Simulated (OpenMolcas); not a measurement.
# Pa³⁺ among point charges: CASSCF and CASPT2 levels and susceptibility

How does a field of 8 point charges split the states of Pa³⁺, and what χT follows?

Program: OpenMolcas 26.06. Level of theory: state-averaged CASSCF and CASPT2, spin-orbit coupling by RASSI with atomic mean-field integrals. These are calculated values, not measurements, unless marked.

### Step 1. Starting point

```
Species                           : Pa³⁺ (protactinium, Z = 91, 88 electrons)
Basis                             : ANO-RCC-VDZP [8s7p5d3f1g], 84 functions
Scalar Hamiltonian                : DKH2, point nucleus
Inactive shells                   : 1s 2s 2p 3s 3p 3d 4s 4p 4d 4f 5s 5p 5d 6s 6p
Active space                      : 2 electrons in 7 orbitals (5f)
Some configurations of this space : 5f2
Orbitals                          : optimised for the highest spin of each parity, averaged over all roots
```

The outer shells:

5f2
```
5f [↑ ][↑ ][  ][  ][  ][  ][  ]
```

The ion sits among 8 point charges of -1 e arranged as a hexagonal bipyramid (D6h), 3.05 Å from the ion, with the axial distance 2.684 Å.

Each step is its own input file, run in one work folder so that later steps find the files of earlier ones. Labels, J, g values, rates, χT and fits are worked out afterwards by a script from the matrices that RASSI stores. The input lists half of the charges; inversion (Group=XYZ) makes the rest.

### Step 2. Basis and integrals

File a.inp:

```
&GATEWAY
Coord
1

Pa 0.0 0.0 0.0
Basis=ANO-RCC-VDZP
Group=XYZ
NoMove
AngMom=0.0 0.0 0.0
AMFI
XField
4 Angstrom 0
3.050000 0.000000 0.000000 -1.000000
1.525000 2.641377 0.000000 -1.000000
1.525000 -2.641377 0.000000 -1.000000
0.000000 0.000000 2.684000 -1.000000
&SEWARD
```

On the command line:

```
$ OMP_NUM_THREADS=1 MOLCAS_MEM=2252 MOLCAS_PROJECT=a pymolcas a.inp > a.log
```

What it wrote:

```text
Basis set label: PA.ANO-RCC...8S7P5D3F1G.

      Electronic valence basis set:
      ------------------
      Associated Effective Charge  91.000000 au
      Associated Actual Charge     91.000000 au
      Nuclear Model: Point charge

      Shell  nPrim  nBasis  Cartesian Spherical Contaminant
         s      27       8        X
         p      24       7        X
         d      18       5                 X
         f      14       3                 X
         g       6       1                 X
                  Relativistic Douglas-Kroll-Hess integrals:
                    - DKH order of Hamiltonian: 2
                    - DKH order of Properties : 0
                  Atomic mean-field integrals
```

### Step 3. Reference wave functions, triplets of even parity, 21 roots

File a.inp:

```
&RASSCF
FileOrb=start.orb
Symmetry=1
Spin=3
nActEl=2 0 0
Inactive=21 22
Ras2=0 7
CIRoot=21 21 1
SDav=21
CIMx=300
Iter=120 100
PrWF=0.3
OrbListing=Nothing
MaxOrb=0
>>> COPY $Project.JobIph JOB001
```

On the command line:

```
$ OMP_NUM_THREADS=1 MOLCAS_MEM=2252 MOLCAS_PROJECT=a pymolcas a.inp > a.log
```

start.orb holds the contracted functions of the basis, ordered by shell, or the orbitals of the step before.

What it wrote (excerpt; [...] marks lines left out):

```text
[...]
      Number of active orbitals                  7
[...]
      Spin quantum number                      1.0
[...]
      Active orbitals                            0   7
[...]
      Number of CSFs                            21
      Number of root(s) required                21
[...]
      Convergence after  8 iterations
[...]
      Natural orbitals and occupation numbers for root  1
      sym 2:   0.029452   0.523647   0.446902   0.000000   0.523647   0.446902   0.029452
      Natural orbitals and occupation numbers for root  2
      sym 2:  -0.000000   0.076121   0.076121   0.664013   0.259866   0.259866   0.664013
      Natural orbitals and occupation numbers for root  3
      sym 2:   0.009130   0.603239   0.603239   0.009130   0.387631   0.387631   0.000000
::    RASSCF root number  1 Total energy: -27180.80369721
::    RASSCF root number  2 Total energy: -27180.80308452
::    RASSCF root number  3 Total energy: -27180.80308452
[...]
::    RASSCF root number 18 Total energy: -27180.78182037
::    RASSCF root number 19 Total energy: -27180.71571123
::    RASSCF root number 20 Total energy: -27180.71571123
::    RASSCF root number 21 Total energy: -27180.71482577
```

### Step 4. Reference wave functions, singlets of even parity, 28 roots

File a.inp:

```
&RASSCF
FileOrb=start.orb
Symmetry=1
Spin=1
nActEl=2 0 0
Inactive=21 22
Ras2=0 7
CIRoot=28 28 1
SDav=28
CIMx=300
Iter=120 100
PrWF=0.3
OrbListing=Nothing
MaxOrb=0
CIOnly
>>> COPY $Project.JobIph JOB002
```

What it wrote (excerpt; [...] marks lines left out):

```text
[...]
      Number of active orbitals                  7
[...]
      Spin quantum number                      0.0
[...]
      Active orbitals                            0   7
[...]
      Number of CSFs                            28
      Number of root(s) required                28
[...]
      Natural orbitals and occupation numbers for root  1
      sym 2:   0.113746   0.679075   0.015251   0.373577   0.015251   0.679081   0.124019
      Natural orbitals and occupation numbers for root  2
      sym 2:   0.000003   0.495136   0.362593   0.127761   0.428763   0.492845   0.092900
      Natural orbitals and occupation numbers for root  3
      sym 2:   0.000010   0.491820   0.322870   0.153489   0.082093   0.496154   0.453564
::    RASSCF root number  1 Total energy: -27180.78076889
::    RASSCF root number  2 Total energy: -27180.78067440
::    RASSCF root number  3 Total energy: -27180.78067440
[...]
::    RASSCF root number 25 Total energy: -27180.71949701
::    RASSCF root number 26 Total energy: -27180.71848604
::    RASSCF root number 27 Total energy: -27180.71834894
::    RASSCF root number 28 Total energy: -27180.60497506
```

CIOnly: the orbitals of an earlier block are kept, and only the CI is solved.

### Step 5. RASSI: spin-orbit coupling between the states

File a.inp:

```
&RASSI
NrOfJobIphs=2 21 28
1 2 3 4 5 6 7 8 9 10 11 12 13 14 15 16 17 18 19 20 21
1 2 3 4 5 6 7 8 9 10 11 12 13 14 15 16 17 18 19 20 21 22 23 24 25 26 27
28
IphNames
JOB001
JOB002
EJob
SpinOrbit
DIPRint=1.0
SOCoupling=1000.0
Subsets=2
Property=9
'ANGMOM' 1 'ANGMOM' 2 'ANGMOM' 3 'MLTPL  1' 1 'MLTPL  1' 2 'MLTPL  1' 3
'AMFI' 1 'AMFI' 2 'AMFI' 3
SOProperty=3
'ANGMOM' 1 'ANGMOM' 2 'ANGMOM' 3
```

What it wrote (excerpt; [...] marks lines left out):

```text
SPIN-FREE ENERGIES:
  (Shifted by EMIN (a.u.) =     -27180.8036972101)
 SF State       Relative EMIN(au)   Rel lowest level(eV)    D:o, cm**(-1)      L_eff
     1             0.0000000000        0.0000000000              0.0000         5.0
     2             0.0006126877        0.0166720820            134.4694         5.0
     3             0.0006126877        0.0166720820            134.4694         5.0
     4             0.0010756563        0.0292700998            236.0793         5.0
     5             0.0010756571        0.0292701212            236.0794         5.0
     6             0.0022847893        0.0621722845            501.4533         5.0
     7             0.0022847893        0.0621722845            501.4533         5.0
     8             0.0029717302        0.0808648992            652.2194         5.0
     9             0.0035089189        0.0954825475            770.1187         5.0
    10             0.0035089189        0.0954825475            770.1187         5.0
[...]
Eigenvalues of complex Hamiltonian:
   -----------------------------------
  (Shifted by EMIN (a.u.) =     -27180.8036972101)
 SO State       Relative EMIN(au)   Rel lowest level(eV)    D:o, cm**(-1)     J-value
     1            -0.0258739751        0.0000000000              0.0000         4.0
     2            -0.0251421887        0.0199129199            160.6085         3.9
     3            -0.0251421880        0.0199129413            160.6087         3.9
     4            -0.0250977824        0.0211212772            170.3546         1.6
     5            -0.0250977824        0.0211212789            170.3546         1.6
     6            -0.0237675963        0.0573174859            462.2967         3.5
     7            -0.0237675958        0.0573175003            462.2968         3.5
     8            -0.0231699738        0.0735796238            593.4597         2.9
     9            -0.0229162377        0.0804841332            649.1483         2.9
    10            -0.0029400663        0.6240634494           5033.4112         5.0
    11            -0.0027039805        0.6304876712           5085.2260         4.8
[...]
```

Time for these steps: 6.2 s (1 thread, shared host).

Spin-free states:

| state | degeneracy | E (cm-1) | free-ion L (%) |
| --- | --- | --- | --- |
| triplet | 1 | 0 | H (99) |
| triplet | 2 | 134 | H (100) |
| triplet | 2 | 236 | H (100) |
| triplet | 2 | 501 | H (100) |
| triplet | 1 | 652 | H (98) |
| triplet | 2 | 770 | H (100) |
| triplet | 1 | 781 | H (97) |
| triplet | 1 | 4221 | F (99) |
| triplet | 1 | 4396 | F (98) |
| triplet | 2 | 4490 | F (100) |
| triplet | 1 | 4527 | F (97) |
| triplet | 2 | 4801 | F (100) |
| singlet | 1 | 5032 | G (100) |
| singlet | 2 | 5053 | G (100) |
| singlet | 2 | 5139 | G (100) |
| singlet | 2 | 5387 | G (100) |
| singlet | 1 | 5525 | G (100) |
| singlet | 1 | 5737 | G (100) |
| singlet | 2 | 14489 | D (99) |
| singlet | 2 | 15001 | D (100) |
| singlet | 1 | 15453 | D (96) |
| singlet | 2 | 17505 | I (100) |
| singlet | 1 | 17611 | I (100) |
| singlet | 1 | 17682 | I (100) |

With spin-orbit coupling:

```
E (cm-1)  Degeneracy  2S+1     J  abs mJ (%)                g
     0.0           1     3  3.99     0 (100)                 
   160.6           2     3  4.00     1 (100)   0.00 0.00 1.73
   170.4           2     3  4.00      4 (99)   0.00 0.00 6.45
   462.3           2     3  3.99      2 (99)   0.00 0.00 3.30
   593.5           1     3  4.00     3 (100)                 
   649.1           1     3  4.00     3 (100)                 
    5033           1     3  4.99     0 (100)                 
    5085           2     3  4.89     1 (100)   0.00 0.00 2.06
    5154           2     3  4.97      5 (98)  0.00 0.00 10.07
    5155           2     3  4.53     2 (100)   0.00 0.00 3.91
    5468           1     3  4.99     3 (100)                 
    5506           2     3  4.96      4 (98)   0.00 0.00 8.07
    5531           1     3  4.99     3 (100)                 
    5735           1     3  2.01     0 (100)                 
    5855           2     3  2.28      1 (98)   0.00 0.00 1.40
    5964           2     3  2.90      2 (98)   0.00 0.00 2.76
    8944           1     3  4.22     0 (100)                 
    8977           2     3  4.22      4 (99)   0.00 0.00 8.69
    8993           2     3  3.98     1 (100)   0.00 0.00 2.71
    9075           1     3  3.87     3 (100)                 
    9088           1     3  3.72     3 (100)                 
    9243           2     3  3.76     2 (100)   0.00 0.00 5.04
    9296           1     3  3.26      0 (94)                 
    9402           2     3  3.33      1 (99)   0.00 0.00 1.25
```

Principal g values are given for doublets only; a zero marks a field direction without first-order Zeeman splitting.

Powder χT (cm³ K/mol): 0.03 at 2 K, 0.07 at 5 K, 0.14 at 10 K, 0.29 at 20 K, 0.71 at 50 K, 1.18 at 100 K, 1.37 at 150 K, 1.47 at 200 K, 1.53 at 250 K, 1.56 at 300 K.

Stevens parameters of the J = 4 multiplet, 649 cm⁻¹ wide (cm⁻¹): B20 = 1.978e+00, B40 = -2.375e-01, B60 = 3.404e-04, B66 = 1.086e-02.

Orbitals of the lowest block (energies include the constant potential of the surroundings):

| shell | space | energy (hartree) | mean occupation | ⟨r²⟩ (bohr²) |
| --- | --- | --- | --- | --- |
| 1s | inactive | -4148.8958 | 2.000 | 0.000241 |
| 2s | inactive | -779.4916 | 2.000 | 0.00396 |
| 2p | inactive | -656.1915 | 6.000 | 0.00350 |
| 3s | inactive | -198.7179 | 2.000 | 0.0258 |
| 3p | inactive | -163.7108 | 6.000 | 0.0273 |
| 3d | inactive | -130.1722 | 10.000 | 0.0230 |
| 4s | inactive | -51.4474 | 2.000 | 0.120 |
| 4p | inactive | -39.7517 | 6.000 | 0.138 |
| 4d | inactive | -26.9169 | 10.000 | 0.152 |
| 4f | inactive | -13.4618 | 14.000 | 0.153 |
| 5s | inactive | -11.3498 | 2.000 | 0.528 |
| 5p | inactive | -7.6372 | 6.000 | 0.661 |
| 5d | inactive | -3.3000 | 10.000 | 0.938 |
| 5f | RAS2 |  | 2.000 | 2.63 |
| 6s | inactive | -1.4076 | 2.000 | 2.62 |
| 6p | inactive | -0.3989 | 6.000 | 3.73 |

[end of part 1 of 2]

Of two timed runs behind this, the shorter took 6.2 s of wall time and the longer 8.6 s, on one thread (processor not recorded).
